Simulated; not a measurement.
From input file to script: Tl2Pd, space group I4/mcm.

```yaml
crystal:
  lattice: { a: 6.712, b: 6.712, c: 5.748, alpha: 90.0, beta: 90.0, gamma: 90.0 }
  space_group: 140
  atoms:
    - { symbol: Tl, position: [0.1656, 0.6656, 0.0] }
    - { symbol: Pd, position: [0.0, 0.0, 0.25] }
  reduce_to_primitive: true
kpoints:
  mp_grid: { grid: [6, 6, 6] }
hamiltonian:
  xc: pbe
scf:
  convergence: { dr2_threshold: 1.0e-07 }
  occupations: { method: fermi_dirac, width: 0.05 }
output:
  stress: true
```

Launched from the shell:
```console
$ dft run input.yaml --threads 1 --pin off --max-ram 3072MiB --backend cpu --events-out ev --progress --plain --runs-dir out
Warning: output.stress: scf.convergence.dr2_threshold = 1e-7 eV (the SCF's general default) is looser than the 6e-10 eV advised for a printed stress (1e-10 eV for each atom of the cell: 6). What an SCF threshold leaves in a stress goes as its square root, and in the free energy as the threshold itself, and one threshold admits the most on a small cell: of the crystals measured, under no hybrid [...]
crystal.space_group: 140 is read as I4/mcm: the typed cell holds Tl8Pd4 (Tl 8h, Pd 4a). Least distances (Å): Tl–Tl 3.144, Tl–Pd 2.888, Pd–Pd 2.874
crystal.space_group generates its sites in this order, which a site index counts, at these fractional coordinates of the primitive cell where crystal.reduce_to_primitive is true, and else of the cell that is read (crystal.supercell repeats the list replica by replica, and crystal.defects acts on that): 0: Tl [0.665600, 0.165600, 0.831200]; 1: Tl [0.834400, 0.665600, 0.500000]; 2: Tl [0.165600, 0.334400, 0.500000]; 3: Tl [0.334400, 0.834400, 0.168800]; 4: Pd [0.250000, 0.250000, 0.000000]; 5: Pd [0.750000, 0.750000, 0.000000];
Engine: dft, x86_64-unknown-linux-gnu
Pseudopotentials: kind: paw
Pseudopotential: Tl, paw, valence charge 13, recommended cutoff 420 eV (normal), Tl.paw
Pseudopotential: Pd, paw, valence charge 18, recommended cutoff 420 eV (normal), Pd.paw
Functional definition: PBE
  parameter kappa = 0.804
  parameter beta = 0.06672455060314922
  exchange = pbe_x(kappa = kappa, mu = beta*pi^2/3)
  correlation = pbe_c(beta = beta)
Crystal: 6 atoms, lattice volume = 129.476 Å³
Basis set: ecut = 420 eV, 2513 PW (Γ)
Bands: 50, of which v1, the nominal top of the filled ones, is band 44 counted from 1 (43 counted from 0)
Symmetry: 16 space group operations
Space group: I4/mcm (ITA 140), of the structure as read, at distance tolerance 5.1e-5 Å
k-points: 30 of 216
Non-local potential: Tl, projectors of the file, l = 0: 2, l = 1: 2, l = 2: 2, l = 3: 1
Non-local potential: Pd, projectors of the file, l = 0: 2, l = 1: 2, l = 2: 2, l = 3: 1
PAW form: soft (Blöchl's): semilocal exchange-correlation on the pseudo side does not see the compensation charge
PAW one-centre angular grid: Tl, 590 points (default); XC on 64 Gauss nodes
PAW one-centre angular grid: Pd, 590 points (default); XC on 64 Gauss nodes
Initial density: superposition of atomic densities (neutral atoms: chi_scale 0, normalization atom), corrected by the library's trained network
Initial wavefunctions: pseudopotential atomic-orbital guess
Functional: x = pbe(κ = 0.804, μ = 0.2195149727645171), c = pbe(β = 0.06672455060314922)
SCF iter   1: F=—  HF=-59722.896051 eV  |F-HF|=—  |Δ(HF+E_count)|=         —  Δρ=2.44e-3  dr2=9.35e-3  ethr=1.77e-3  ⟨swp⟩=6.4  Hψ=5537  notcnv=0
preconditioner: auto → Kerker (q_TF=auto, 2.558 Å⁻¹)  [metal: Δε(μ)=0.083 eV  Ē_g=10.638 eV  σ=0.050 eV  W_gap=0.38  n_scr=42 (ndim 8)  ℏωp=27.7 eV  f_vac=0.000  D(μ)=2.57/eV (n_scr^D=16)]
SCF iter   2: F=—  HF=-59722.897583 eV  |F-HF|=—  |Δ(HF+E_count)|=   1.53e-3  Δρ=1.04e-3  dr2=1.68e-3  ethr=1.06e-5  ⟨swp⟩=2.7  Hψ=2769  notcnv=0  defer=1
SCF iter   3: F=—  HF=-59722.897726 eV  |F-HF|=—  |Δ(HF+E_count)|=   1.43e-4  Δρ=3.76e-4  dr2=2.85e-4  ethr=1.91e-6  ⟨swp⟩=2.0  Hψ=1687  notcnv=0  defer=1
SCF iter   4: F=—  HF=-59722.897727 eV  |F-HF|=—  |Δ(HF+E_count)|=   2.81e-7  Δρ=8.28e-5  dr2=1.11e-5  ethr=3.24e-7  ⟨swp⟩=2.0  Hψ=1874  notcnv=0  defer=1
SCF iter   5: F=—  HF=-59722.897734 eV  |F-HF|=—  |Δ(HF+E_count)|=   6.99e-6  Δρ=2.32e-5  dr2=1.01e-6  ethr=1.26e-8  ⟨swp⟩=2.1  Hψ=2113  notcnv=0  defer=1
SCF iter   6: F=-59722.897734 eV  HF=-59722.897734 eV  |F-HF|=1.44e-8  |Δ(HF+E_count)|=   4.76e-8  Δρ=5.89e-6  dr2=5.96e-8  ethr=1.14e-10  ⟨swp⟩=2.9  Hψ=5716  notcnv=0
SCF 1 converged in 6 iterations: F = -59722.897734 eV  dr2 = 5.96e-8
  greatest PAW one-centre occupation: 0.999 electrons in one spin orbital (limit 2), on the Pd atom at site 5 (counted from 0), in its partial waves of l = 0
SCF converged after 6 iterations
Free energy (F): -59722.897734 eV
Harris-Foulkes:  -59722.897734 eV  (|F-HF|=1.44e-8)
Internal energy: -59722.875725 eV  (E = F + TS)
E sigma→0 (E₀):  -59722.886729 eV
Entropy (-TS):   -0.022009 eV (-3.668 meV/atom)
Fermi energy:    14.123436 eV
--- Per-component energies (eV) ---
  E_band       = -268.215188
  E_kinetic    = 2376.390841
  E_local      = -8196.966017  (includes V_loc(G=0)·N_el)
  E_nonlocal   = 1704.586769
  E_hartree    = 3303.124582
  E_xc         = -1261.039208
  E_vxc        = -993.858183  (∫ρ·V_xc dr)
  E_paw        = -48166.694137  (= ΣΔE_a)
  E_vpaw       = -1764.607027  (= ΣTr[D̂ρ^β])
  E_aug_tail   = 0.000512  (compensation charges beyond the density's cutoff)
  E_ewald      = -9482.279068
  E_smearing   = -0.022009  (= −TS)
  E_closure    = -0.000000  (closes the sum)
  Σ components = -59722.897734   (vs F -59722.897734, Δ=0.00e0)
--- Stress (GPa, compression-positive) ---
        5.836686       0.000000       0.000000
        0.000000       5.836686      -0.000000
       -0.000000       0.000000       5.971407
  P = ⅓ Tr σ = 5.8816 GPa (58.816 kbar)
```

The script, `scf_tl2pd.py`:
```python
from collections import Counter

import dft as az
import numpy as np


def main() -> None:
    xtal = (
        az.Lattice.from_parameters(6.712, 6.712, 5.748, alpha=90, beta=90, gamma=90)
        .space_group(140)
        .atom("Tl", [0.1656, 0.6656, 0.0])
        .atom("Pd", [0.0, 0.0, 0.25])
        .primitive()
    )

    model = (
        xtal.calculation()
        .functional("pbe")
        .kpoints(6)
        .occupations("fermi_dirac", width=0.05)
        .scf(tolerance=1e-07)
        .stress()
    )
    def show(event):
        row = event["data"]
        if event["event"] == "scf_iter" and row.get("free_energy_ev") is not None:
            print(f"  iteration {row['iter']:3d}  F = {row['free_energy_ev']:.6f} eV  residual {row['dr2_ev']:.2e}")


    result = model.session().plan().execute(on_event=show)
    report = result.report

    for key in ("converged", "n_iterations", "n_electrons", "n_kpoints", "n_pw", "n_symmetry_ops", "free_energy_ev", "fermi_energy_ev"):
        print(f"{key:18s} {report[key]}")

    print("pressure by term (GPa)")
    for term, tensor in report["stress_terms_gpa"].items():
        print(f"  {term:28s} {np.trace(np.array(tensor)) / 3:12.3f}")
    print(f"  {'total':28s} {np.trace(np.array(report['stress_gpa'])) / 3:12.3f}")

    told = Counter((n["data"]["severity"], n["data"]["kind"]) for n in result.notices if n["event"] == "notice")
    for (severity, kind), count in sorted(told.items()):
        print(f"{severity:8s} {kind} x{count}")


if __name__ == "__main__":
    main()
```

Running `python scf_tl2pd.py` prints:
```text
DeckWarning: basis.ecutwfc = 420 eV, auto-derived from the records' recommended cutoffs: set by Tl (normal level)
DeckWarning: output.stress: scf.convergence.dr2_threshold = 1e-7 eV (the SCF's general default) is looser than the 6e-10 eV advised for a printed stress (1e-10 eV for each atom of the cell: 6). What an SCF threshold leaves in a stress goes as its square root, and in the free energy as the threshold itself, and one [...]
  iteration   6  F = -59722.897734 eV  residual 5.96e-08
converged          True
n_iterations       6
n_electrons        88.0
n_kpoints          30
n_pw               2513
n_symmetry_ops     16
free_energy_ev     -59722.897733653546
fermi_energy_ev    14.123436396251488
pressure by term (GPa)
  kinetic                          1960.407
  hartree                          1362.459
  ewald                           -3911.211
  local_pseudopotential            1213.155
  nonlocal_pseudopotential         -519.380
  augmentation                      277.716
  nlcc                             -694.004
  hubbard                             0.000
  exx                                 0.000
  electric_field                      0.000
  mag_constraint                      0.000
  xc                                316.685
  dispersion                          0.000
  external_charges                    0.000
  augmentation_tail                  -0.003
  scf_correction                     -0.002
  pulay_correction                    0.061
  total                               5.882
audit    band_cg_iterations x1
audit    preconditioner_resolved x1
```
(Warnings from the package without file and line, shortened.)

Notes:
- Total energies depend on the potentials; only differences at equal settings carry meaning. 
- For a metal this k-point mesh is coarse: on a finer one energies can move by several to tens of meV an atom and pressures by half a GPa or more, differences at one mesh by less.
- An absolute Fermi energy rests on an arbitrary zero of the periodic potential and has no direct meaning.
- Pressure is positive in compression.
- Spin-orbit coupling, which matters for elements this heavy, is left out.
- At these settings the cell as given stands under about 6 GPa, so it isn't at this functional's equilibrium volume.
- The starting cell is as deposited in a crystallographic database; the results hold for this polymorph, which needn't be the stable one.
- Cost: of the order of 13 core-seconds.

(Lines on the test bed's own set-up are left out of the output.)
